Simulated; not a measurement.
# Al3GaN4: As on a Al site, part 2 of 4

Aim: put As on a Al site into a supercell of Al3GaN4 (Pm host), relax it, and see where its spin, its levels and any extra charge sit.

DFT PBE, scalar-relativistic, plane waves, PAW. Earlier steps stand in the parts before.

## 3. Relaxing the defect cell

Atoms within 3.2 Å of the site are nudged at random by about 0.03 Å, and the nearest get small starting moments, so that symmetry and spin can break.

File input.yaml:

```yaml
crystal:
  lattice:
    - [5.034338, -3.125438, 5.411172]
    - [5.04105, -3.125438, -5.411172]
    - [10.075387, 6.250876, 0.0]
  atoms:
    - { symbol: As, position: [0.0824235666, 0.9132916889, 0.251063346], spin: 0.5 }
    - { symbol: Al, position: [0.583665, 0.416385, 0.250025] }
    - { symbol: Al, position: [0.8306922709, 0.6683169745, 0.4974103245] }
    - { symbol: Al, position: [0.333665, 0.166385, 0.500025] }
    - { symbol: Al, position: [0.583665, 0.416385, 0.750025] }
    - { symbol: Al, position: [0.083665, 0.916385, 0.750025] }
    - { symbol: Al, position: [0.3264048461, 0.1687996519, 0.0010889826] }
    - { symbol: Al, position: [0.833665, 0.666385, 2.5e-05] }
    - { symbol: Al, position: [0.292673, 0.457709, 0.125191] }
    - { symbol: Al, position: [0.790250428, 0.9576072991, 0.1280692845] }
    - { symbol: Al, position: [0.0414001554, 0.2096228812, 0.3767812323] }
    - { symbol: Al, position: [0.542673, 0.707709, 0.375191] }
    - { symbol: Al, position: [0.792673, 0.957709, 0.625191] }
    - { symbol: Al, position: [0.292673, 0.457709, 0.625191] }
    - { symbol: Al, position: [0.542673, 0.707709, 0.875191] }
    - { symbol: Al, position: [0.042673, 0.207709, 0.875191] }
    - { symbol: Al, position: [0.1752195313, 0.8329620847, -0.0022237525] }
    - { symbol: Al, position: [0.666013, 0.334431, 0.000222] }
    - { symbol: Al, position: [0.9180054176, 0.5905207226, 0.2503093343] }
    - { symbol: Al, position: [0.4185880989, 0.0826202981, 0.2471785519] }
    - { symbol: Al, position: [0.666013, 0.334431, 0.500222] }
    - { symbol: Al, position: [0.1644103224, 0.8347103117, 0.4993059511] }
    - { symbol: Al, position: [0.416013, 0.084431, 0.750222] }
    - { symbol: Al, position: [0.916013, 0.584431, 0.750222] }
    - { symbol: Ga, position: [0.4582430655, 0.786278751, 0.1255852807] }
    - { symbol: Ga, position: [0.9529876033, 0.2928843304, 0.1287139032] }
    - { symbol: Ga, position: [0.2123227499, 0.5385490152, 0.3711807072] }
    - { symbol: Ga, position: [0.7069158685, 0.0354896937, 0.3723408229] }
    - { symbol: Ga, position: [0.95801, 0.291847, 0.624929] }
    - { symbol: Ga, position: [0.45801, 0.791847, 0.624929] }
    - { symbol: Ga, position: [0.70801, 0.041847, 0.874929] }
    - { symbol: Ga, position: [0.20801, 0.541847, 0.874929] }
    - { symbol: "N", position: [0.360681, 0.694386, 0.027534] }
    - { symbol: "N", position: [0.860681, 0.194386, 0.027534] }
    - { symbol: "N", position: [0.110681, 0.444386, 0.277534] }
    - { symbol: "N", position: [0.610681, 0.944386, 0.277534] }
    - { symbol: "N", position: [0.860681, 0.194386, 0.527534] }
    - { symbol: "N", position: [0.360681, 0.694386, 0.527534] }
    - { symbol: "N", position: [0.610681, 0.944386, 0.777534] }
    - { symbol: "N", position: [0.110681, 0.444386, 0.777534] }
    - { symbol: "N", position: [0.9837524507, 0.8199406492, 0.1569448388], spin: 0.5 }
    - { symbol: "N", position: [0.489233, 0.32206, 0.155647] }
    - { symbol: "N", position: [0.739233, 0.57206, 0.405647] }
    - { symbol: "N", position: [0.246292836, 0.0702438969, 0.4033613349] }
    - { symbol: "N", position: [0.489233, 0.32206, 0.655647] }
    - { symbol: "N", position: [0.989233, 0.82206, 0.655647] }
    - { symbol: "N", position: [0.239233, 0.07206, 0.905647] }
    - { symbol: "N", position: [0.739233, 0.57206, 0.905647] }
    - { symbol: "N", position: [0.452115, 0.610837, 0.281476] }
    - { symbol: "N", position: [0.9499693246, 0.1142835407, 0.2772878884], spin: 0.5 }
    - { symbol: "N", position: [0.202115, 0.360837, 0.531476] }
    - { symbol: "N", position: [0.702115, 0.860837, 0.531476] }
    - { symbol: "N", position: [0.952115, 0.110837, 0.781476] }
    - { symbol: "N", position: [0.452115, 0.610837, 0.781476] }
    - { symbol: "N", position: [0.702115, 0.860837, 0.031476] }
    - { symbol: "N", position: [0.202115, 0.360837, 0.031476] }
    - { symbol: "N", position: [0.3212379275, 0.9975613315, 0.1582125154], spin: 0.5 }
    - { symbol: "N", position: [0.818509, 0.493246, 0.155877] }
    - { symbol: "N", position: [0.066947468, 0.7485843489, 0.4000460806], spin: 0.5 }
    - { symbol: "N", position: [0.568509, 0.243246, 0.405877] }
    - { symbol: "N", position: [0.818509, 0.493246, 0.655877] }
    - { symbol: "N", position: [0.318509, 0.993246, 0.655877] }
    - { symbol: "N", position: [0.568509, 0.243246, 0.905877] }
    - { symbol: "N", position: [0.068509, 0.743246, 0.905877] }
magnetization:
  spin_polarized: true
basis:
  ecutwfc: 420
  fft_grid_basis: typed
kpoints:
  mp_grid: { grid: [2, 2, 1] }
hamiltonian:
  xc: pbe
  pseudopotentials: { kind: paw }
scf:
  occupations: { method: gaussian, width: 0.05 }
output:
  forces: true
  stress: false
  eigenvalues: false
  bader: false
  write_density: false
  volumetric_format: npy
  populations: true
relax:
  adjacent_minimum: "off"
  max_steps: 30
  f_tol: 0.05
```

The run is started by

```sh
dft run input.yaml --threads 8 --pin off --max-ram 16384MiB --backend cpu --events-out ev --progress --plain --runs-dir out
```

Standard output:

```text
settings of this run that can trade accuracy for cost: output.eigenvalues: false. Do not mix this run's numbers with those of runs without the same settings; the input reference describes each key
Warning: RAYON_NUM_THREADS=8 ignored (pool sized by the plan → 8); use --threads N
Engine: dft, aarch64-unknown-linux-gnu
Pseudopotentials: kind: paw
Pseudopotential: As, paw, valence charge 15, recommended cutoff 420 eV (normal), As.paw
Pseudopotential: Al, paw, valence charge 3, recommended cutoff 420 eV (normal), Al.paw
Pseudopotential: Ga, paw, valence charge 13, recommended cutoff 420 eV (normal), Ga.paw
Pseudopotential: N, paw, valence charge 5, recommended cutoff 420 eV (normal), N.paw
Functional definition: PBE
  parameter kappa = 0.804
  parameter beta = 0.06672455060314922
  exchange = pbe_x(kappa = kappa, mu = beta*pi^2/3)
  correlation = pbe_c(beta = beta)
Crystal: 64 atoms, lattice volume = 681.591 Å³
Basis set: ecut = 420 eV, 13323 PW (Γ), exchange–correlation on 108×108×160 points (8 copies of the dense FFT grid, shifted against one another)
Bands: 240, of which v1, the nominal top of the filled ones, is band 174 counted from 1 (173 counted from 0)
Symmetry: 1 space group operations
Space group: P1 (ITA 1), of the structure as read, at distance tolerance 8.8e-5 Å
Magnetic group: BNS 1.1 (UNI 1), of the structure as read, at distance tolerance 8.8e-5 Å
k-points: 4
Non-local potential: As, projectors of the file, l = 0: 2, l = 1: 2, l = 2: 3, l = 3: 1
Non-local potential: Al, projectors of the file, l = 0: 2, l = 1: 2, l = 2: 1
Non-local potential: Ga, projectors of the file, l = 0: 2, l = 1: 2, l = 2: 3, l = 3: 1
Non-local potential: N, projectors of the file, l = 0: 2, l = 1: 2, l = 2: 1
PAW form: soft (Blöchl's): semilocal exchange-correlation on the pseudo side does not see the compensation charge
PAW one-centre angular grid: As, 590 points (default); XC on 64 Gauss nodes
PAW one-centre angular grid: Al, 110 points (default); XC on 64 Gauss nodes
PAW one-centre angular grid: Ga, 590 points (default); XC on 64 Gauss nodes
PAW one-centre angular grid: N, 110 points (default); XC on 64 Gauss nodes
Initial density: superposition of atomic densities (chi_scale 0.1, normalization cell, long waves kept (reshape's long-wave potential 0.19 eV rms))
Starting moments: Σ|m| = 2.5 μB on 5 of 64 sites
Initial wavefunctions: pseudopotential atomic-orbital guess
Functional: x = pbe(κ = 0.804, μ = 0.2195149727645171), c = pbe(β = 0.06672455060314922)
SCF iter   1: F=—  HF=-59875.356115 eV  |F-HF|=—  |Δ(HF+E_count)|=         —  Δρ=6.85e-2 (↑6.57e-2 ↓6.85e-2)  dr2=1.40e2  dr2_m=6.43e-1  M=0.413 μB ∫|m|=0.709 μB  β_m=0.30  ethr=3.10e-3  ⟨swp⟩=5.9  Hψ=8408  notcnv=0  defer=74
preconditioner: auto → Resta (q_TF=auto, 2.439 Å⁻¹)  ε∞=3.7  [insulator: Δε(μ)=0.116 eV  Ē_g=15.922 eV  σ=0.050 eV  W_gap=0.53  n_scr=170 (ndim 8)  ℏωp=26.1 eV  f_vac=0.000  D(μ)=7.69/eV (n_scr^D=32)  ε∞_Penn≈3.7]
spin=Collinear: Resta preconditioning applied to the charge; magnetization (m = ρ↑ − ρ↓) channel mixes plain (no charge-response kernel on spin).
SCF iter   2: F=—  HF=-59844.730103 eV  |F-HF|=—  |Δ(HF+E_count)|=    3.06e1  Δρ=3.59e-2 (↑3.35e-2 ↓3.59e-2)  dr2=3.45e1  dr2_m=3.85e-1  M=0.009 μB ∫|m|=0.475 μB  β_m=0.30  ethr=3.10e-3  ⟨swp⟩=3.0  Hψ=3634  notcnv=0  defer=475
SCF iter   3: F=—  HF=-59835.789582 eV  |F-HF|=—  |Δ(HF+E_count)|=    8.94e0  Δρ=1.77e-2 (↑1.77e-2 ↓1.73e-2)  dr2=4.12e0  dr2_m=2.10e-1  M=0.000 μB ∫|m|=0.368 μB  β_m=0.30  ethr=3.10e-3  ⟨swp⟩=2.6  Hψ=3569  notcnv=0  defer=485
SCF iter   4: F=—  HF=-59835.092593 eV  |F-HF|=—  |Δ(HF+E_count)|=   6.97e-1  Δρ=7.29e-3 (↑7.29e-3 ↓6.69e-3)  dr2=4.90e-1  dr2_m=1.13e-1  M=0.000 μB ∫|m|=0.287 μB  β_m=0.30  ethr=1.18e-3  ⟨swp⟩=2.5  Hψ=1875  notcnv=0  defer=485
SCF iter   5: F=—  HF=-59835.148822 eV  |F-HF|=—  |Δ(HF+E_count)|=   5.62e-2  Δρ=3.69e-3 (↑3.69e-3 ↓3.65e-3)  dr2=4.93e-2  dr2_m=6.18e-2  M=0.000 μB ∫|m|=0.226 μB  β_m=0.30  ethr=1.41e-4  ⟨swp⟩=3.1  Hψ=2827  notcnv=0  defer=485
[... 152 lines left out ...]
    - { symbol: N, position: [0.9712222775564906, 0.8133658130850658, 0.14374227671928733] }
    - { symbol: N, position: [0.48872943338723857, 0.32922063477499497, 0.1554381755315994] }
    - { symbol: N, position: [0.7388151460300099, 0.5719345175606858, 0.40584202086656773] }
    - { symbol: N, position: [0.24096181383200105, 0.07025340580930992, 0.40543856198479733] }
    - { symbol: N, position: [0.48854604160163645, 0.322352497842155, 0.6550766716565228] }
    - { symbol: N, position: [0.9871895920971231, 0.8236621615704941, 0.6583741538016371] }
    - { symbol: N, position: [0.23808737486519857, 0.07310879371545462, 0.905479465418502] }
    - { symbol: N, position: [0.738778484533475, 0.5733218679477876, 0.9059695114596384] }
    - { symbol: N, position: [0.45087334723961703, 0.6142459391641812, 0.28168392426633376] }
    - { symbol: N, position: [0.9551647540806254, 0.10974441673606655, 0.28152228218344016] }
    - { symbol: N, position: [0.20315255237444235, 0.35714788710204765, 0.5320597954444375] }
    - { symbol: N, position: [0.7026252016003429, 0.8605459310797178, 0.5322523629097449] }
    - { symbol: N, position: [0.9511817295920417, 0.111102219140434, 0.7814839349073236] }
    - { symbol: N, position: [0.45212353562269114, 0.6111701954643705, 0.7822977288902205] }
    - { symbol: N, position: [0.6989740117009956, 0.8600053045494661, 0.02689727394220234] }
    - { symbol: N, position: [0.20120388775975925, 0.36177097337312225, 0.03073056341190092] }
    - { symbol: N, position: [0.35223315744558914, 1.011589017161314, 0.14288158021726163] }
    - { symbol: N, position: [0.8173499951273545, 0.4881048014717261, 0.15559870751601518] }
    - { symbol: N, position: [0.06415409530678423, 0.724445380286584, 0.42862588682267533] }
    - { symbol: N, position: [0.5695736208302004, 0.2428357497484333, 0.4052437064433839] }
    - { symbol: N, position: [0.815851041372611, 0.49007969945595803, 0.6588408767409791] }
    - { symbol: N, position: [0.3179932482175732, 0.9925966096092935, 0.6560125666564826] }
    - { symbol: N, position: [0.5713529409362275, 0.2478027571864502, 0.9020594303454136] }
    - { symbol: N, position: [0.06915107713055119, 0.7418025252876911, 0.9028349316501557] }
--- Löwdin populations: 64 sites ---
  site symbol       q [e]    m [muB]
     0     As     14.0237     0.0000
     1     Al      1.8912     0.0000
     2     Al      1.8981     0.0000
     3     Al      1.8925    -0.0000
     4     Al      1.8907    -0.0000
     5     Al      1.8859     0.0000
     6     Al      1.8997    -0.0000
     7     Al      1.8819    -0.0000
     8     Al      1.8874    -0.0000
     9     Al      1.8909     0.0000
    10     Al      1.9005    -0.0000
    11     Al      1.8874    -0.0000
    12     Al      1.8844    -0.0000
    13     Al      1.8856    -0.0000
    14     Al      1.8837    -0.0000
    15     Al      1.8868    -0.0000
    16     Al      1.9057    -0.0000
    17     Al      1.8908    -0.0000
    18     Al      1.9073    -0.0000
    19     Al      1.9102    -0.0000
    20     Al      1.8984    -0.0000
    21     Al      1.9075     0.0000
    22     Al      1.8966    -0.0000
    23     Al      1.8883    -0.0000
    24     Ga     12.2679    -0.0000
    25     Ga     12.2577     0.0000
    26     Ga     12.2667     0.0000
    27     Ga     12.2581     0.0000
    28     Ga     12.2466    -0.0000
    29     Ga     12.2544    -0.0000
    30     Ga     12.2450    -0.0000
    31     Ga     12.2537    -0.0000
    32      N      5.9597    -0.0000
    33      N      5.9599     0.0000
    34      N      5.9588     0.0000
    35      N      5.9646     0.0000
    36      N      5.9616     0.0000
    37      N      5.9647    -0.0000
    38      N      5.9638     0.0000
    39      N      5.9611    -0.0000
    40      N      5.9642     0.0000
    41      N      6.0352     0.0000
    42      N      6.0289    -0.0000
    43      N      6.0302     0.0000
    44      N      6.0300    -0.0000
    45      N      6.0379     0.0000
    46      N      6.0267    -0.0000
    47      N      6.0310     0.0000
    48      N      5.8916    -0.0000
    49      N      5.7752    -0.0000
    50      N      5.8964    -0.0000
    51      N      5.8972     0.0000
    52      N      5.8980     0.0000
    53      N      5.8941     0.0000
    54      N      5.9032    -0.0000
    55      N      5.8940     0.0000
    56      N      5.9003     0.0000
    57      N      5.9670    -0.0000
    58      N      5.8935    -0.0000
    59      N      5.9601    -0.0000
    60      N      5.9698    -0.0000
    61      N      5.9643    -0.0000
    62      N      5.9712     0.0000
    63      N      5.9717    -0.0000
  spilling = 0.005313 (of n_electrons = 348.000000)
settings of this run that can trade accuracy for cost: output.eigenvalues: false. Do not mix this run's numbers with those of runs without the same settings; the input reference describes each key
```

Wall time 83 s (8 threads of Arm Neoverse V2, shared host); peak memory 5.1 GiB.

```csv
step,energy from step 1 (eV),largest force component (eV/Å)
1,0.000,3.262
2,-1.200,2.171
3,-1.886,0.328
4,-1.927,0.248
5,-1.939,0.102
6,-1.943,0.044
```

(Continued in part 3 of 4.)
